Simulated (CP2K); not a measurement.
# Te4Mo2WS2 in CP2K: tuning ranks

Aim: find the choice of ranks that runs Te4Mo2WS2 fastest, at PBE. This setting moves, with any that are tied to it; all else stays.

All numbers are computed with CP2K 2026.2; they aren't measurements. Logs are shortened: lines on timing, memory, paths and dates and some standing lists are left out, and cuts for length are marked.

## Step 1: The cell of the first run

The cell holds a slab with vacuum, 9 atoms: a = 3.423 Å, b = 3.423 Å, c = 31.605 Å, α = 90.00°, β = 90.00°, γ = 120.00°.

The cell isn't the ideal one: atoms moved at random, drawn with an rms of 0.05 Å.

## Step 2: With ranks 32

The input, te4mo2ws2_tune.inp:

```
&GLOBAL
  PROJECT te4mo2ws2_tune
  RUN_TYPE ENERGY_FORCE
  PRINT_LEVEL LOW
&END GLOBAL
&FORCE_EVAL
  METHOD QS
  STRESS_TENSOR ANALYTICAL
  &DFT
    BASIS_SET_FILE_NAME BASIS_MOLOPT
    POTENTIAL_FILE_NAME GTH_POTENTIALS
    &MGRID
      CUTOFF 450
      REL_CUTOFF 60
      NGRIDS 4
    &END MGRID
    &QS
      METHOD GPW
      EPS_DEFAULT 1.0E-10
    &END QS
    &KPOINTS
      SCHEME MONKHORST-PACK 7 7 1
      GAMMA_CENTERED T
      SYMMETRY T
      SYMMETRY_BACKEND SPGLIB
    &END KPOINTS
    &SCF
      SCF_GUESS ATOMIC
      EPS_SCF 1.0E-6
      MAX_SCF 80
      ADDED_MOS 33
      CHOLESKY OFF
      EPS_EIGVAL 1.0E-7
      &DIAGONALIZATION ON
        ALGORITHM STANDARD
      &END DIAGONALIZATION
      &MIXING ON
        METHOD BROYDEN_MIXING
        ALPHA 0.4
        BETA 1.5
        NBUFFER 8
      &END MIXING
      &SMEAR ON
        METHOD FERMI_DIRAC
        ELECTRONIC_TEMPERATURE [K] 116.045
      &END SMEAR
    &END SCF
    &XC
      &XC_FUNCTIONAL
        &GGA_X_PBE
        &END GGA_X_PBE
        &GGA_C_PBE
        &END GGA_C_PBE
      &END XC_FUNCTIONAL
    &END XC
    &PRINT
      &KPOINTS ON
      &END KPOINTS
      &MULLIKEN ON
      &END MULLIKEN
      &MO ON
        ENERGIES T
        OCCUPATION_NUMBERS T
        &EACH
          QS_SCF 0
        &END EACH
        ADD_LAST NUMERIC
      &END MO
    &END PRINT
  &END DFT
  &SUBSYS
    &CELL
      A 3.4227563057 0.0000000000 0.0000000000
      B -1.7113781529 2.9641939117 0.0000000000
      C 0.0000000000 0.0000000000 31.6051590000
      PERIODIC XYZ
    &END CELL
    &COORD
      SCALED
      W   0.6582580000 0.3270230000 0.0010250000
      Te  0.6791680000 0.3323600000 0.2896930000
      Te  0.6782570000 0.3346340000 0.8278580000
      Te  0.6638930000 0.3353240000 0.1729350000
      Te  0.6619760000 0.3216640000 0.7099000000
      Mo  0.3364020000 0.6462320000 0.2328600000
      Mo  0.3355300000 0.6831810000 0.7692350000
      S   0.3302530000 0.6579710000 0.9521340000
      S   0.3355730000 0.6617040000 0.0487910000
    &END COORD
    &KIND W
      BASIS_SET DZVP-MOLOPT-SR-GTH-q14
      POTENTIAL GTH-PBE-q14
    &END KIND
    &KIND Te
      BASIS_SET DZVP-MOLOPT-SR-GTH-q6
      POTENTIAL GTH-PBE-q6
    &END KIND
    &KIND Mo
      BASIS_SET DZVP-MOLOPT-SR-GTH-q14
      POTENTIAL GTH-PBE-q14
    &END KIND
    &KIND S
      BASIS_SET DZVP-MOLOPT-SR-GTH-q6
      POTENTIAL GTH-PBE-q6
    &END KIND
    &PRINT
      &ATOMIC_COORDINATES ON
      &END ATOMIC_COORDINATES
      &CELL ON
      &END CELL
      &SYMMETRY ON
      &END SYMMETRY
    &END PRINT
  &END SUBSYS
  &PRINT
    &FORCES ON
    &END FORCES
    &STRESS_TENSOR ON
    &END STRESS_TENSOR
  &END PRINT
&END FORCE_EVAL
```

Potentials or basis: GTH_POTENTIALS W GTH-PBE-q14, Te GTH-PBE-q6, Mo GTH-PBE-q14, S GTH-PBE-q6; DZVP-MOLOPT-SR-GTH basis.

Command:

```console
$ OMP_NUM_THREADS=1 mpirun -n 32 cp2k.psmp -i te4mo2ws2_tune.inp -o te4mo2ws2_tune.out
```

Wall time 32 s (32 MPI ranks of Arm Neoverse N1, host not shared).

It converged, with:

```yaml
Free_energy: -7017.4920 eV
Largest_force: 1.486 eV/Å
Band_gap_on_the_k_mesh: 0.27 eV, indirect (least direct gap 0.35 eV)
Mulliken_charges: W -0.60; Te +0.41, +0.38, +0.36; Mo -0.78, -0.76; S +0.30, +0.31 e
```

## Step 3: With ranks 16

te4mo2ws2_tune.inp is that of step 2.

Potentials or basis: GTH_POTENTIALS W GTH-PBE-q14, Te GTH-PBE-q6, Mo GTH-PBE-q14, S GTH-PBE-q6; DZVP-MOLOPT-SR-GTH basis.

Command:

```console
$ OMP_NUM_THREADS=1 mpirun -n 16 cp2k.psmp -i te4mo2ws2_tune.inp -o te4mo2ws2_tune.out
```

It took 32 s on 16 MPI ranks of Arm Neoverse N1, host not shared.

It converged, with:

- Free energy: -7017.4920 eV
- Largest force: 1.486 eV/Å
- Band gap on the k mesh: 0.27 eV, indirect (least direct gap 0.35 eV)
- Mulliken charges: W -0.60; Te +0.41, +0.38, +0.36; Mo -0.78, -0.76; S +0.30, +0.31 e

## Step 4: With ranks 8

te4mo2ws2_tune.inp is that of step 3.

Command:

```console
$ OMP_NUM_THREADS=1 mpirun -n 8 cp2k.psmp -i te4mo2ws2_tune.inp -o te4mo2ws2_tune.out
```

It took 43 s on 8 MPI ranks of Arm Neoverse N1, host not shared.

The run converged. Its results:

```
Free energy            : -7017.4920 eV
Largest force          : 1.486 eV/Å
Band gap on the k mesh : 0.27 eV, indirect (least direct gap 0.35 eV)
Mulliken charges       : W -0.60; Te +0.41, +0.38, +0.36; Mo -0.78, -0.76; S +0.30, +0.31 e
```

## Step 5: With ranks 4

te4mo2ws2_tune.inp is that of step 4.

Command:

```console
$ OMP_NUM_THREADS=1 mpirun -n 4 cp2k.psmp -i te4mo2ws2_tune.inp -o te4mo2ws2_tune.out
```

It took 69 s on 4 MPI ranks of Arm Neoverse N1, host not shared.

Results (log left out):

```
Free energy            : -7017.4920 eV
Largest force          : 1.486 eV/Å
Band gap on the k mesh : 0.27 eV, indirect (least direct gap 0.35 eV)
Mulliken charges       : W -0.60; Te +0.41, +0.38, +0.36; Mo -0.78, -0.76; S +0.30, +0.31 e
```

## Step 6: With ranks 2

te4mo2ws2_tune.inp is that of step 5.

Potentials or basis: GTH_POTENTIALS W GTH-PBE-q14, Te GTH-PBE-q6, Mo GTH-PBE-q14, S GTH-PBE-q6; DZVP-MOLOPT-SR-GTH basis.

Command:

```console
$ OMP_NUM_THREADS=1 mpirun -n 2 cp2k.psmp -i te4mo2ws2_tune.inp -o te4mo2ws2_tune.out
```

It took 2.1 min on 2 MPI ranks of Arm Neoverse N1, host not shared.

The run converged. Its results:

```yaml
Free_energy: -7017.4920 eV
Largest_force: 1.486 eV/Å
Band_gap_on_the_k_mesh: 0.27 eV, indirect (least direct gap 0.35 eV)
Mulliken_charges: W -0.60; Te +0.41, +0.38, +0.36; Mo -0.78, -0.76; S +0.30, +0.31 e
```

## Step 7: With ranks 1

te4mo2ws2_tune.inp is that of step 6.

Potentials or basis: GTH_POTENTIALS W GTH-PBE-q14, Te GTH-PBE-q6, Mo GTH-PBE-q14, S GTH-PBE-q6; DZVP-MOLOPT-SR-GTH basis.

Command:

```console
$ OMP_NUM_THREADS=1 mpirun -n 1 cp2k.psmp -i te4mo2ws2_tune.inp -o te4mo2ws2_tune.out
```

te4mo2ws2_tune.out:

```text

 CP2K| version string:                                       CP2K version 2026.2
 CP2K| Input file name                                        te4mo2ws2_tune.inp

 GLOBAL| Force Environment number                                              1
 GLOBAL| Basis set file name                                        BASIS_MOLOPT
 GLOBAL| Potential file name                                      GTH_POTENTIALS
 GLOBAL| MM Potential file name                                     MM_POTENTIAL
 GLOBAL| Coordinate file name                                      __STD_INPUT__
 GLOBAL| Method name                                                        CP2K
 GLOBAL| Project name                                             te4mo2ws2_tune
 GLOBAL| Run type                                                   ENERGY_FORCE
 GLOBAL| FFT library                                                       FFTW3
 GLOBAL| Diagonalization library                                       ScaLAPACK
 GLOBAL| Cholesky decomposition library                                ScaLAPACK
 GLOBAL| DGEMM library                                                      BLAS
 GLOBAL| Direct generalized diagonalization requested                          F
 GLOBAL| Matrix multiplication library                                 ScaLAPACK
 GLOBAL| Global print level                                                  LOW
 GLOBAL| Total number of message passing processes                             1
 GLOBAL| Number of threads for this process                                    1
 GLOBAL| CPU model name                                                  UNKNOWN

 CELL| Volume [angstrom^3]:                                           320.656885
 CELL| Vector a [angstrom]:       3.423     0.000     0.000   |a| =     3.422756
 CELL| Vector b [angstrom]:      -1.711     2.964     0.000   |b| =     3.422756
 CELL| Vector c [angstrom]:       0.000     0.000    31.605   |c| =    31.605159
 CELL| Angle (b,c), alpha [degree]:                                    90.000000
 CELL| Angle (a,c), beta  [degree]:                                    90.000000
 CELL| Angle (a,b), gamma [degree]:                                   120.000000
 CELL| Numerically orthorhombic:                                              NO
 CELL| Periodicity                                                           XYZ

 CELL_REF| Volume [angstrom^3]:                                       320.656885
 CELL_REF| Vector a [angstrom     3.423     0.000     0.000   |a| =     3.422756
 CELL_REF| Vector b [angstrom    -1.711     2.964     0.000   |b| =     3.422756
 CELL_REF| Vector c [angstrom     0.000     0.000    31.605   |c| =    31.605159
 CELL_REF| Angle (b,c), alpha [degree]:                                90.000000
 CELL_REF| Angle (a,c), beta  [degree]:                                90.000000
 CELL_REF| Angle (a,b), gamma [degree]:                               120.000000
 CELL_REF| Numerically orthorhombic:                                          NO
 CELL_REF| Periodicity                                                       XYZ

 GENERATE|  Preliminary Number of Bonds generated:                             0
 GENERATE|  Achieved consistency in connectivity generation.

 *******************************************************************************
 *******************************************************************************
 **            Copyright (C) by CP2K developers group (2000-2026)             **
 *******************************************************************************

 TOTAL NUMBERS AND MAXIMUM NUMBERS

  Total number of            - Atomic kinds:                                   4
                             - Atoms:                                          9
                             - Shell sets:                                     9
                             - Shells:                                        54
                             - Primitive Cartesian functions:                 48
                             - Cartesian basis functions:                    177
                             - Spherical basis functions:                    156

  Maximum angular momentum of- Orbital basis functions:                        3
                             - Local part of the GTH pseudopotential:          2
[... 106 lines left out ...]
     9 Broy./Diag. 0.40E+00    7.1     0.00129849      -257.8713292570 -4.02E-02
    10 Broy./Diag. 0.40E+00    7.1     0.00056459      -257.8775361757 -6.21E-03
    11 Broy./Diag. 0.40E+00    7.1     0.00049551      -257.8868381382 -9.30E-03
[... 6 lines left out ...]
    18 Broy./Diag. 0.40E+00    7.1     0.00001510      -257.8881460488 -3.50E-05
    19 Broy./Diag. 0.40E+00    7.1     0.00001151      -257.8881334799  1.26E-05
    20 Broy./Diag. 0.40E+00    7.1     0.00000733      -257.8881016069  3.19E-05
    21 Broy./Diag. 0.40E+00    7.1     0.00000253      -257.8880987724  2.83E-06
    22 Broy./Diag. 0.40E+00    7.1     0.00000185      -257.8881090713 -1.03E-05
    23 Broy./Diag. 0.40E+00    7.1     0.00000172      -257.8881090730 -1.77E-09
    24 Broy./Diag. 0.40E+00    7.1     0.00000213      -257.8880973350  1.17E-05
    25 Broy./Diag. 0.40E+00    7.1     0.00000134      -257.8880961479  1.19E-06
    26 Broy./Diag. 0.40E+00    7.1     0.00000120      -257.8880981566 -2.01E-06
    27 Broy./Diag. 0.40E+00    7.1     0.00000077      -257.8880978262  3.30E-07

  *** SCF run converged in    27 steps ***

  Electronic density on regular grids:        -77.9999999999        0.0000000001
  Core density on regular grids:               77.9999999894       -0.0000000106
  Total charge density on r-space grids:       -0.0000000105
  Total charge density g-space grids:          -0.0000000105

  Overlap energy of the core charge distribution:               0.00000000087457
  Self energy of the core charge distribution:               -478.56090106670058
  Core Hamiltonian energy:                                    105.46604889529077
  Hartree energy:                                             150.55418788982027
  Exchange-correlation energy:                                -35.34743354378754
  Electronic entropic energy:                                  -0.00000000167931
  Fermi energy:                                                 0.13209796727599

  Total energy:                                              -257.88809782618245
  Total energy (extrapolated to T->0):                       -257.88809782534281

 MO| EIGENVALUES AND OCCUPATION NUMBERS FOR K POINT 1
 MO|
 MO|  Index      Eigenvalue [a.u.]        Eigenvalue [eV]             Occupation
 MO|      1              -2.640854             -71.861300               2.000000
 MO|      2              -2.158887             -58.746305               2.000000
 MO|      3              -2.157159             -58.699271               2.000000
 MO|      4              -1.346095             -36.629119               2.000000
 MO|      5              -1.342951             -36.543567               2.000000
 MO|      6              -1.338516             -36.422875               2.000000
[... 1084 lines left out ...]
 MO|     71               0.569091              15.485754               0.000000
 MO|     72               0.587500              15.986689               0.000000
 MO| Sum:                                                              78.000000
 MO| E(Fermi):            0.132098 a.u.          3.594568 eV
 MO| Band gap:            0.044391 a.u.          1.207937 eV

 [... the levels of further k-points ...]

 !-----------------------------------------------------------------------------!
                     Mulliken Population Analysis

 #  Atom  Element  Kind  Atomic population                           Net charge
       1     W        1         14.599421                             -0.599421
       2     Te       2          5.589253                              0.410747
       3     Te       2          5.622115                              0.377885
       4     Te       2          5.637109                              0.362891
       5     Te       2          5.624762                              0.375238
       6     Mo       3         14.778101                             -0.778101
       7     Mo       3         14.756681                             -0.756681
       8     S        4          5.702021                              0.297979
       9     S        4          5.690539                              0.309461
 # Total charge                             78.000000                 -0.000000

 !-----------------------------------------------------------------------------!

 ENERGY| Total FORCE_EVAL ( QS ) energy [hartree]           -257.888096183467781

 FORCES| Atomic forces [hartree/bohr]
 FORCES|   Atom     x               y               z               |f|
 FORCES|      1  8.14715015E-03 -3.94588952E-04 -8.48301255E-03   1.17683158E-02
 FORCES|      2  4.11647638E-04 -9.19107302E-03  2.04871452E-02   2.24581477E-02
 FORCES|      3 -7.77821489E-03  6.44081190E-03  6.57185892E-03   1.20488180E-02
 FORCES|      4  7.77299258E-03 -8.68566562E-03  4.19215296E-04   1.16634447E-02
 FORCES|      5 -3.43046466E-03  1.16022550E-02 -1.97229154E-03   1.22584804E-02
 FORCES|      6 -8.19083939E-03  1.78816862E-02 -2.11723990E-02   2.88983569E-02
 FORCES|      7  1.12024707E-02 -1.80631032E-02 -4.33060262E-03   2.16915921E-02
 FORCES|      8 -3.10283515E-03  9.35751655E-04  1.43433601E-02   1.47049378E-02
 FORCES|      9 -5.03209781E-03 -5.24025588E-04 -5.85304789E-03   7.73658715E-03
 FORCES| Sum    -1.90859592E-07  2.04834447E-06  1.02259613E-05
 FORCES| Total atomic force                                       1.04308401E-05

 STRESS| Analytical stress tensor [bar]
 STRESS|                        x                   y                   z
 STRESS|      x        6.94052362332E+03   3.59238067679E+02  -6.35521712929E+03
 STRESS|      y        3.59238067679E+02   6.53505696416E+03  -3.06446931333E+03
 STRESS|      z       -6.35521712929E+03  -3.06446931333E+03   4.33312639148E+03
 STRESS| 1/3 Trace                                             5.93623565965E+03
 STRESS| Determinant                                          -1.19151496366E+11

 STRESS| Eigenvectors and eigenvalues of the analytical stress tensor [bar]
 STRESS|                        1                   2                   3
 STRESS| Eigenvalues  -1.45529960979E+03   6.33029404163E+03   1.29337125471E+04
 STRESS|      x           0.573614255038     -0.436597198208      0.693072559646
 STRESS|      y           0.270710670940      0.899612775431      0.342655201216
 STRESS|      z           0.773099229761      0.008929770348     -0.634222232459
```

Wall time 3.5 min (1 thread of Arm Neoverse N1, host not shared); peak memory 0.83 GiB.

Results:

* Free energy: -7017.4920 eV
* Largest force: 1.486 eV/Å
* Band gap on the k mesh: 0.27 eV, indirect (least direct gap 0.35 eV)
* Mulliken charges: W -0.60; Te +0.41, +0.38, +0.36; Mo -0.78, -0.76; S +0.30, +0.31 e

## Step 8: The series at a glance

```
ranks  energy less the last converged row (meV/atom)  SCF cycles  wall time (s)
   32                                           0.00          27             32
   16                                           0.00          27             32
    8                                           0.00          27             43
    4                                           0.00          27             69
    2                                           0.00          27            130
    1                                           0.00          27            210
```

Fastest here: 16 (32 s), level within noise with 32; slowest of those that converged: 1 (210 s). These are single runs, one after another on one machine, so differences under about a fifth mean little.

Caveats: spin-orbit coupling is left out, which moves the levels of the heavy elements; the basis of atomic orbitals isn't converged, which shifts pressures, moduli and gaps.
